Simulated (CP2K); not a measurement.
Runs of CP2K 2026.2 on TePdSe. It takes space group P3m1 (No. 156, trigonal). Conventional cell: a = 3.927 Å, b = 3.927 Å, c = 5.029 Å, α = 90.00°, β = 90.00°, γ = 120.00°. Te (site symmetry 3m) is surrounded by 3 Pd at 2.66 Å. Around Pd (site symmetry 3m) lie 3 Se at 2.60 Å and 3 Te at 2.66 Å. Around Se (site symmetry 3m) lie 3 Pd at 2.60 Å. The cell comes from a database or a generator and needn't be the stable form of this composition.

| task | level | potentials or basis | cell | k mesh | smearing | EPS_DEFAULT | k points reduced by the point group | NGRIDS | points a segment of the path (NPOINTS) | bands added on the path | gap on the mesh (eV) | pressure (GPa) | largest force (eV/Å) |
| --- | --- | --- | --- | --- | --- | --- | --- | --- | --- | --- | --- | --- | --- |
| band structure | LDA | GTH_POTENTIALS Te GTH-PADE-q6, Pd GTH-PADE-q18, Se GTH-PADE-q6; TZVP-MOLOPT-PBE-GTH basis | as given | 8 × 8 × 5 | fermi-dirac 0.01 eV | 1.0E-9 | yes | 5 | 10 | 2 | none | -4.1 | (a) |
| band structure | TASK | POTENTIAL_UZH Te GTH-SCAN-q6, Pd GTH-SCAN-q18, Se GTH-SCAN-q6; TZVP-MOLOPT-SCAN-GTH basis | as given | 8 × 8 × 5 | fermi-dirac 0.1 eV | 1.0E-9 | yes | 4 | 8 | 4 | none | 6.0 | (b) |
| band structure | SCAN | POTENTIAL_UZH Te GTH-SCAN-q6, Pd GTH-SCAN-q18, Se GTH-SCAN-q6; TZVP-MOLOPT-SCAN-GTH basis | as given | 8 × 8 × 5 | fermi-dirac 0.05 eV | 1.0E-10 | yes | 5 | 8 | 6 | none | 1.8 | - |
| band structure | r2SCAN | POTENTIAL_UZH Te GTH-SCAN-q6, Pd GTH-SCAN-q18, Se GTH-SCAN-q6; TZVP-MOLOPT-SCAN-GTH basis | as given | 8 × 8 × 5 | fermi-dirac 0.1 eV | 1.0E-9 | yes | 5 | 8 | 4 | none | 2.4 | 0.34 |
| relaxation of cell and atoms | LDA | GTH_POTENTIALS Te GTH-PADE-q6, Pd GTH-PADE-q18, Se GTH-PADE-q6; TZVP-MOLOPT-PBE-GTH basis | relaxed | 6 × 6 × 4 | fermi-dirac 0.05 eV | 1.0E-10 | - | 4 | - | - | none | 0.0 | 0.03 |

Alike in all rows: no spin polarisation.

**Question.** Fill in the values left out.

**Answer.** (a) 0.25; (b) 0.12.

Caveats: the basis of atomic orbitals isn't converged, which shifts pressures, moduli and gaps; the potentials were made for another functional, which shifts forces and pressure (some runs); the forces don't sum to zero, a sign of grid noise (some runs).

A k mesh can miss the band edges, and the runs leave out spin-orbit coupling on Pd, Se, Te.

A gap of «none» marks a metal or a gap under the smearing width.

Not every run made on this cell is shown here.

Wall times with 3 atoms in the input: LDA band structure, 33 s; r2SCAN band structure, 71 s; TASK band structure, 84 s; SCAN band structure, 2 min; LDA cell relaxation, 8 min. They ran on one thread of Arm Neoverse V2. Launch command of the longest: `OMP_NUM_THREADS=1 cp2k.psmp -i tepdse_vcrelax.inp -o tepdse_vcrelax.out`. Each time covers all that its run computed. The hosts were shared with other jobs.
